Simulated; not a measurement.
**SnO2: a Sn vacancy**

What does a Sn vacancy do to the electrons of SnO2? The defect is relaxed in a supercell and its densities are compared with the perfect crystal's.

Program: an electronic-structure code. Level of theory: DFT PBE, scalar-relativistic, plane waves, PAW. These are calculated values, not measurements.

### Step 1. The system as given

Symmetry: Imma, No. 74, orthorhombic system. Conventional cell: a = 6.498 Å, b = 6.829 Å, c = 6.828 Å, α = 90.00°, β = 90.00°, γ = 90.00°. Around Sn (site symmetry mm2) lie 6 O at 2.09 to 2.10 Å. Sn (site symmetry 2/m) is surrounded by 6 O at 2.09 Å. Around O (site symmetry m) lie 3 Sn at 2.09 to 2.10 Å. Around O (site symmetry m) lie 3 Sn at 2.09 Å.

Coordinates:

```cif
data_structure
_symmetry_space_group_name_H-M 'Imma'
_symmetry_Int_Tables_number 74
_cell_length_a 6.4978
_cell_length_b 6.8289
_cell_length_c 6.8280
_cell_angle_alpha 90.000
_cell_angle_beta 90.000
_cell_angle_gamma 90.000
_cell_volume 302.98
loop_
_atom_site_label
_atom_site_type_symbol
_atom_site_symmetry_multiplicity
_atom_site_Wyckoff_symbol
_atom_site_fract_x
_atom_site_fract_y
_atom_site_fract_z
_atom_site_occupancy
Sn1 Sn 4 e 0.50000 0.25000 0.74640 1
Sn2 Sn 4 c 0.25000 0.25000 0.25000 1
O1 O 8 i 0.25272 0.25000 0.94350 1
O2 O 8 h 0.50000 0.44350 0.25406 1
```

The runs take a perfect supercell of 48 atoms; the defect goes to fractional position (0.000, 0.750, 0.246).

### Step 2. The perfect supercell

Contents of input.yaml:

```yaml
crystal:
  lattice:
    - [12.995588, 0.0, 0.0]
    - [0.0, 6.82894, 0.0]
    - [0.0, 0.0, 6.828042]
  atoms:
    - { symbol: Sn, position: [0.0, 0.75, 0.246401] }
    - { symbol: Sn, position: [0.25, 0.25, 0.746401] }
    - { symbol: Sn, position: [0.5, 0.75, 0.246401] }
    - { symbol: Sn, position: [0.75, 0.25, 0.746401] }
    - { symbol: Sn, position: [0.0, 0.25, 0.753599] }
    - { symbol: Sn, position: [0.25, 0.75, 0.253599] }
    - { symbol: Sn, position: [0.5, 0.25, 0.753599] }
    - { symbol: Sn, position: [0.75, 0.75, 0.253599] }
    - { symbol: Sn, position: [0.125, 0.25, 0.25] }
    - { symbol: Sn, position: [0.625, 0.25, 0.25] }
    - { symbol: Sn, position: [0.375, 0.75, 0.75] }
    - { symbol: Sn, position: [0.875, 0.75, 0.75] }
    - { symbol: Sn, position: [0.375, 0.25, 0.25] }
    - { symbol: Sn, position: [0.875, 0.25, 0.25] }
    - { symbol: Sn, position: [0.125, 0.75, 0.75] }
    - { symbol: Sn, position: [0.625, 0.75, 0.75] }
    - { symbol: O, position: [0.126361, 0.25, 0.943504] }
    - { symbol: O, position: [0.376361, 0.75, 0.443504] }
    - { symbol: O, position: [0.626361, 0.25, 0.943504] }
    - { symbol: O, position: [0.876361, 0.75, 0.443504] }
    - { symbol: O, position: [0.25, 0.443505, 0.25406] }
    - { symbol: O, position: [0.75, 0.443505, 0.25406] }
    - { symbol: O, position: [0.0, 0.943505, 0.75406] }
    - { symbol: O, position: [0.5, 0.943505, 0.75406] }
    - { symbol: O, position: [0.123639, 0.75, 0.443504] }
    - { symbol: O, position: [0.373639, 0.25, 0.943504] }
    - { symbol: O, position: [0.623639, 0.75, 0.443504] }
    - { symbol: O, position: [0.873639, 0.25, 0.943504] }
    - { symbol: O, position: [0.25, 0.056495, 0.25406] }
    - { symbol: O, position: [0.75, 0.056495, 0.25406] }
    - { symbol: O, position: [0.0, 0.556495, 0.75406] }
    - { symbol: O, position: [0.5, 0.556495, 0.75406] }
    - { symbol: O, position: [0.0, 0.443505, 0.24594] }
    - { symbol: O, position: [0.5, 0.443505, 0.24594] }
    - { symbol: O, position: [0.25, 0.943505, 0.74594] }
    - { symbol: O, position: [0.75, 0.943505, 0.74594] }
    - { symbol: O, position: [0.0, 0.056495, 0.24594] }
    - { symbol: O, position: [0.5, 0.056495, 0.24594] }
    - { symbol: O, position: [0.25, 0.556495, 0.74594] }
    - { symbol: O, position: [0.75, 0.556495, 0.74594] }
    - { symbol: O, position: [0.126361, 0.75, 0.056496] }
    - { symbol: O, position: [0.376361, 0.25, 0.556496] }
    - { symbol: O, position: [0.626361, 0.75, 0.056496] }
    - { symbol: O, position: [0.876361, 0.25, 0.556496] }
    - { symbol: O, position: [0.123639, 0.25, 0.556496] }
    - { symbol: O, position: [0.373639, 0.75, 0.056496] }
    - { symbol: O, position: [0.623639, 0.25, 0.556496] }
    - { symbol: O, position: [0.873639, 0.75, 0.056496] }
basis:
  ecutwfc: 420
  fft_grid_basis: typed
kpoints:
  mp_grid: { grid: [1, 2, 2] }
hamiltonian:
  xc: pbe
  pseudopotentials: { kind: paw }
scf:
  occupations: { method: gaussian, width: 0.05 }
output:
  forces: true
  stress: false
  eigenvalues: true
  bader: false
  write_density: true
  volumetric_format: npy
```

The run is started by

```
dft run input.yaml --threads 4 --pin off --max-ram 10240MiB --backend cpu --events-out ev --progress --plain --runs-dir out
```

Log, cut to the lines that bear on the results:

```text
Warning: RAYON_NUM_THREADS=4 ignored (pool sized by the plan → 4); use --threads N
[...]
Pseudopotentials: kind: paw
Pseudopotential: Sn, paw, valence charge 14, recommended cutoff 420 eV (normal), Sn.paw
Pseudopotential: O, paw, valence charge 6, recommended cutoff 420 eV (normal), O.paw
Functional definition: PBE
[...]
Crystal: 48 atoms, lattice volume = 605.962 Å³
Basis set: ecut = 420 eV, 11855 PW (Γ), exchange–correlation on 180×96×96 points (8 copies of the dense FFT grid, shifted against one another)
Bands: 256, of which v1, the nominal top of the filled ones, is band 208 counted from 1 (207 counted from 0)
Symmetry: 32 space group operations
Space group: Imma (ITA 74), of the structure as read, at distance tolerance 8.5e-5 Å
[...]
SCF iter   7: F=-114543.599237 eV  HF=-114543.599237 eV  |F-HF|=9.02e-10  |Δ(HF+E_count)|=   2.36e-7  Δρ=3.00e-6  dr2=4.63e-8  ethr=2.40e-11  ⟨swp⟩=9.5  Hψ=4528  notcnv=0
[...]
SCF converged after 7 iterations
Free energy (F): -114543.599237 eV
[...]
E sigma→0 (E₀):  -114543.599237 eV
Fermi energy:    9.004955 eV
[...]
--- Forces (eV/Å), atoms counted from 1 ---
  atom   1  Sn     0.00000000    -0.00000000     0.05941357
  atom   2  Sn     0.00000000    -0.00000000     0.05941357
  atom   3  Sn     0.00000000     0.00000000     0.05941357
  atom   4  Sn    -0.00000000     0.00000000     0.05941357
  atom   5  Sn     0.00000000    -0.00000000    -0.05941357
  atom   6  Sn     0.00000000    -0.00000000    -0.05941357
  atom   7  Sn     0.00000000     0.00000000    -0.05941357
  atom   8  Sn     0.00000000    -0.00000000    -0.05941357
[...]
--- Band table (eV) ---
[...]
```

Wall time 23 s (4 threads of Arm Neoverse N1, shared host); peak memory 2.8 GiB.

### Step 3. Relaxing the defect cell

Atoms within 3.2 Å of the site are nudged at random by about 0.03 Å and given small starting moments, so that symmetry and spin can break.

input.yaml, as its differences from that of step 2:

```diff
@@ -6,3 +6,2 @@
   atoms:
-    - { symbol: Sn, position: [0.0, 0.75, 0.246401] }
     - { symbol: Sn, position: [0.25, 0.25, 0.746401] }
@@ -25,3 +24,3 @@
     - { symbol: O, position: [0.626361, 0.25, 0.943504] }
-    - { symbol: O, position: [0.876361, 0.75, 0.443504] }
+    - { symbol: O, position: [0.8772216197, 0.7491062988, 0.4385012504], spin: 0.5 }
     - { symbol: O, position: [0.25, 0.443505, 0.25406] }
@@ -30,3 +29,3 @@
     - { symbol: O, position: [0.5, 0.943505, 0.75406] }
-    - { symbol: O, position: [0.123639, 0.75, 0.443504] }
+    - { symbol: O, position: [0.120660643, 0.7533081947, 0.4445870252], spin: 0.5 }
     - { symbol: O, position: [0.373639, 0.25, 0.943504] }
@@ -38,3 +37,3 @@
     - { symbol: O, position: [0.5, 0.556495, 0.75406] }
-    - { symbol: O, position: [0.0, 0.443505, 0.24594] }
+    - { symbol: O, position: [-0.0022353102, 0.4403723449, 0.2521877505], spin: 0.5 }
     - { symbol: O, position: [0.5, 0.443505, 0.24594] }
@@ -42,3 +41,3 @@
     - { symbol: O, position: [0.75, 0.943505, 0.74594] }
-    - { symbol: O, position: [0.0, 0.056495, 0.24594] }
+    - { symbol: O, position: [2.0626e-06, 0.0545732737, 0.247599264], spin: 0.5 }
     - { symbol: O, position: [0.5, 0.056495, 0.24594] }
@@ -46,3 +45,3 @@
     - { symbol: O, position: [0.75, 0.556495, 0.74594] }
-    - { symbol: O, position: [0.126361, 0.75, 0.056496] }
+    - { symbol: O, position: [0.1291181704, 0.7531379986, 0.0542416065], spin: 0.5 }
     - { symbol: O, position: [0.376361, 0.25, 0.556496] }
@@ -53,3 +52,5 @@
     - { symbol: O, position: [0.623639, 0.25, 0.556496] }
-    - { symbol: O, position: [0.873639, 0.75, 0.056496] }
+    - { symbol: O, position: [0.8717485879, 0.7538511546, 0.0592001094], spin: 0.5 }
+magnetization:
+  spin_polarized: true
 basis:
@@ -67,5 +68,10 @@
   stress: false
-  eigenvalues: true
+  eigenvalues: false
   bader: false
-  write_density: true
+  write_density: false
   volumetric_format: npy
+  populations: true
+relax:
+  adjacent_minimum: "off"
+  max_steps: 30
+  f_tol: 0.05
```

The run is started by

```
dft run input.yaml --threads 4 --pin off --max-ram 10240MiB --backend cpu --events-out ev --progress --plain --runs-dir out
```

Log:

```text
settings of this run that can trade accuracy for cost: output.eigenvalues: false. Do not mix this run's numbers with those of runs without the same settings; the input reference describes each key
Warning: RAYON_NUM_THREADS=4 ignored (pool sized by the plan → 4); use --threads N
Engine: dft, aarch64-unknown-linux-gnu
Pseudopotentials: kind: paw
Pseudopotential: Sn, paw, valence charge 14, recommended cutoff 420 eV (normal), Sn.paw
Pseudopotential: O, paw, valence charge 6, recommended cutoff 420 eV (normal), O.paw
Functional definition: PBE
  parameter kappa = 0.804
  parameter beta = 0.06672455060314922
  exchange = pbe_x(kappa = kappa, mu = beta*pi^2/3)
  correlation = pbe_c(beta = beta)
Crystal: 47 atoms, lattice volume = 605.962 Å³
Basis set: ecut = 420 eV, 11855 PW (Γ), exchange–correlation on 180×96×96 points (8 copies of the dense FFT grid, shifted against one another)
Bands: 250, of which v1, the nominal top of the filled ones, is band 201 counted from 1 (200 counted from 0)
Symmetry: 1 space group operations
Space group: P1 (ITA 1), of the structure as read, at distance tolerance 8.5e-5 Å
Magnetic group: BNS 1.1 (UNI 1), of the structure as read, at distance tolerance 8.5e-5 Å
k-points: 4
Non-local potential: Sn, projectors of the file, l = 0: 2, l = 1: 2, l = 2: 2, l = 3: 2
Non-local potential: O, projectors of the file, l = 0: 2, l = 1: 2, l = 2: 1
PAW form: soft (Blöchl's): semilocal exchange-correlation on the pseudo side does not see the compensation charge
PAW one-centre angular grid: Sn, 590 points (default); XC on 64 Gauss nodes
PAW one-centre angular grid: O, 110 points (default); XC on 64 Gauss nodes
Initial density: superposition of atomic densities (chi_scale 0.1, normalization cell, long waves kept (reshape's long-wave potential 0.86 eV rms))
Starting moments: Σ|m| = 3 μB on 6 of 47 sites
Initial wavefunctions: pseudopotential atomic-orbital guess
Functional: x = pbe(κ = 0.804, μ = 0.2195149727645171), c = pbe(β = 0.06672455060314922)
SCF iter   1: F=—  HF=-108517.191958 eV  |F-HF|=—  |Δ(HF+E_count)|=         —  Δρ=4.89e-2 (↑4.63e-2 ↓4.89e-2)  dr2=6.08e1  dr2_m=6.28e-1  M=2.630 μB ∫|m|=3.075 μB  β_m=0.30  ethr=3.10e-3  ⟨swp⟩=5.0  Hψ=7409  notcnv=0  defer=121
preconditioner: auto → Kerker (q_TF=auto, 2.548 Å⁻¹)  [metal: Δε(μ)=0.029 eV  Ē_g=19.293 eV  σ=0.050 eV  W_gap=0.30  n_scr=166 (ndim 8)  ℏωp=30.2 eV  f_vac=0.008  D(μ)=8.66/eV (n_scr^D=38)]
spin=Collinear: Kerker preconditioning applied to the charge; magnetization (m = ρ↑ − ρ↓) channel mixes plain (no charge-response kernel on spin).
SCF iter   2: F=—  HF=-108512.214814 eV  |F-HF|=—  |Δ(HF+E_count)|=    4.98e0  Δρ=4.64e-2 (↑3.03e-2 ↓4.64e-2)  dr2=3.26e1  dr2_m=1.59e0  M=4.001 μB ∫|m|=4.265 μB  β_m=0.30  ethr=3.10e-3  ⟨swp⟩=2.0  Hψ=3181  notcnv=0  defer=337
SCF iter   3: F=—  HF=-108510.404038 eV  |F-HF|=—  |Δ(HF+E_count)|=    1.81e0  Δρ=3.77e-2 (↑2.17e-2 ↓3.77e-2)  dr2=2.37e1  dr2_m=1.12e0  M=3.377 μB ∫|m|=3.744 μB  β_m=0.30  ethr=3.10e-3  ⟨swp⟩=2.2  Hψ=3129  notcnv=0  defer=331
SCF iter   4: F=—  HF=-108508.388174 eV  |F-HF|=—  |Δ(HF+E_count)|=    2.02e0  Δρ=2.22e-2 (↑1.23e-2 ↓2.22e-2)  dr2=9.17e0  dr2_m=6.18e-1  M=3.994 μB ∫|m|=4.258 μB  β_m=0.30  ethr=3.10e-3  ⟨swp⟩=2.6  Hψ=2456  notcnv=0  defer=331
SCF iter   5: F=—  HF=-108507.922633 eV  |F-HF|=—  |Δ(HF+E_count)|=   4.66e-1  Δρ=1.14e-2 (↑6.99e-3 ↓1.14e-2)  dr2=3.80e0  dr2_m=2.05e-1  M=4.000 μB ∫|m|=4.247 μB  β_m=0.30  ethr=2.28e-3  ⟨swp⟩=2.0  Hψ=2334  notcnv=0  defer=335
SCF iter   6: F=—  HF=-108507.848719 eV  |F-HF|=—  |Δ(HF+E_count)|=   7.39e-2  Δρ=1.27e-2 (↑4.90e-3 ↓1.27e-2)  dr2=3.46e0  dr2_m=2.38e-1  M=4.000 μB ∫|m|=4.265 μB  β_m=0.30  ethr=9.46e-4  ⟨swp⟩=2.0  Hψ=1697  notcnv=0  defer=338
SCF iter   7: F=—  HF=-108507.904469 eV  |F-HF|=—  |Δ(HF+E_count)|=   5.57e-2  Δρ=1.54e-2 (↑4.69e-3 ↓1.54e-2)  dr2=4.92e0  dr2_m=2.69e-1  M=4.000 μB ∫|m|=4.305 μB  β_m=0.30  ethr=8.61e-4  ⟨swp⟩=2.0  Hψ=2239  notcnv=0  defer=338
[... 131 lines left out ...]
    - { symbol: O, position: [0.3756212846358893, 0.7515680554052291, 0.4433566818470666] }
    - { symbol: O, position: [0.6244306716472984, 0.25123744963035627, 0.9434911763596388] }
    - { symbol: O, position: [0.8729725468091519, 0.749421623037015, 0.43051962703479346] }
    - { symbol: O, position: [0.25268753213158823, 0.4419384800118971, 0.24662040264036775] }
    - { symbol: O, position: [0.7494996887511698, 0.4438539793409187, 0.24470247140166115] }
    - { symbol: O, position: [0.0009428492023251574, 0.9441418245158565, 0.73890627482079] }
    - { symbol: O, position: [0.5005186257649806, 0.9439515578153322, 0.7509895271063319] }
    - { symbol: O, position: [0.14339004417388065, 0.7061539336830822, 0.47551407389678363] }
    - { symbol: O, position: [0.3753490280772327, 0.2507696017618182, 0.9438958753181383] }
    - { symbol: O, position: [0.623929442912835, 0.75129795617062, 0.44449522220006626] }
    - { symbol: O, position: [0.8738855611273634, 0.25242871434599434, 0.942572844369067] }
    - { symbol: O, position: [0.2505179777727831, 0.056471865179867034, 0.2554903972905978] }
    - { symbol: O, position: [0.7470604386649421, 0.05858455344008, 0.2538195102580886] }
    - { symbol: O, position: [-0.0008618921656850351, 0.5554101939310571, 0.7611083978502429] }
    - { symbol: O, position: [0.4992170813075858, 0.5563349628101942, 0.7497341798015087] }
    - { symbol: O, position: [-0.0008579091734349246, 0.4297470270202165, 0.2502503449884628] }
    - { symbol: O, position: [0.4996668570806216, 0.44331285472510207, 0.2514360092998045] }
    - { symbol: O, position: [0.2514859706830859, 0.9444195248376218, 0.7571372045856383] }
    - { symbol: O, position: [0.7494511272350133, 0.9438847722507414, 0.7527661889598913] }
    - { symbol: O, position: [0.0010048915827012058, 0.07093381612637394, 0.24976362290565027] }
    - { symbol: O, position: [0.5000918539224938, 0.05672029610971606, 0.24943182923434998] }
    - { symbol: O, position: [0.2504190680148092, 0.5560403645707042, 0.749384719624999] }
    - { symbol: O, position: [0.7482891652545045, 0.5554546950957199, 0.741447325736836] }
    - { symbol: O, position: [0.1270423196565169, 0.7523840758676736, 0.06925118072632719] }
    - { symbol: O, position: [0.3754539607810482, 0.24965891790659214, 0.5572253226572669] }
    - { symbol: O, position: [0.6239966138144565, 0.7483452539338434, 0.05739614002887533] }
    - { symbol: O, position: [0.8739055620141704, 0.25061169971288055, 0.5574801775510339] }
    - { symbol: O, position: [0.12622262861463993, 0.24876657134392643, 0.5578298078713056] }
    - { symbol: O, position: [0.37575138457430346, 0.7491122626023112, 0.056407351190789726] }
    - { symbol: O, position: [0.6244920680072189, 0.24863572325577118, 0.5568794230143608] }
    - { symbol: O, position: [0.855303257488882, 0.7957187656485015, 0.02216571389747511] }
--- Löwdin populations: 47 sites ---
  site symbol       q [e]    m [muB]
     0     Sn     12.2815    -0.0060
     1     Sn     12.2815    -0.0010
     2     Sn     12.2820    -0.0059
     3     Sn     12.2754    -0.0028
     4     Sn     12.2721    -0.0187
     5     Sn     12.2798    -0.0003
     6     Sn     12.2737    -0.0179
     7     Sn     12.2611    -0.0324
     8     Sn     12.2783    -0.0013
     9     Sn     12.2798    -0.0039
    10     Sn     12.2678    -0.0209
    11     Sn     12.2779    -0.0014
    12     Sn     12.2616    -0.0324
    13     Sn     12.2681    -0.0217
    14     Sn     12.2800    -0.0039
    15      O      6.7876     0.0126
    16      O      6.7925     0.0005
    17      O      6.7937    -0.0029
    18      O      6.7107     0.2129
    19      O      6.7835     0.0225
    20      O      6.7922     0.0055
    21      O      6.7771     0.0127
    22      O      6.7931    -0.0058
    23      O      6.5119     0.7337
    24      O      6.7907     0.0094
    25      O      6.7952     0.0025
    26      O      6.7839     0.0115
    27      O      6.7920     0.0071
    28      O      6.7840     0.0188
    29      O      6.7776     0.0108
    30      O      6.7929    -0.0058
    31      O      6.5423     0.6653
    32      O      6.7933    -0.0043
    33      O      6.7898     0.0130
    34      O      6.7175     0.2191
    35      O      6.5471     0.6525
    36      O      6.7936    -0.0043
    37      O      6.7214     0.2096
    38      O      6.7907     0.0093
    39      O      6.7020     0.2407
    40      O      6.7937    -0.0020
    41      O      6.7925    -0.0006
    42      O      6.7876     0.0133
    43      O      6.7845     0.0112
    44      O      6.7952     0.0030
    45      O      6.7908     0.0090
    46      O      6.5113     0.7365
  spilling = 0.004894 (of n_electrons = 402.000000)
settings of this run that can trade accuracy for cost: output.eigenvalues: false. Do not mix this run's numbers with those of runs without the same settings; the input reference describes each key
```

Wall time 16 min (4 threads of Arm Neoverse N1, shared host); peak memory 3.2 GiB.

| step | energy from step 1 (eV) | largest force component (eV/Å) |
| --- | --- | --- |
| 1 | 0.000 | 0.941 |
| 2 | -0.213 | 0.609 |
| 3 | -0.267 | 0.356 |
| 4 | -0.285 | 0.067 |
| 5 | -0.256 | 0.268 |
| 6 | -0.295 | 0.139 |
| 7 | -0.299 | 0.052 |
| 8 | -0.325 | 0.255 |
| 9 | -0.314 | 0.404 |
| 10 | -0.364 | 0.209 |
| 11 | -0.383 | 0.156 |
| 12 | -0.392 | 0.050 |
| 13 | -0.392 | 0.050 |

(Continued in part 2 of 4.)
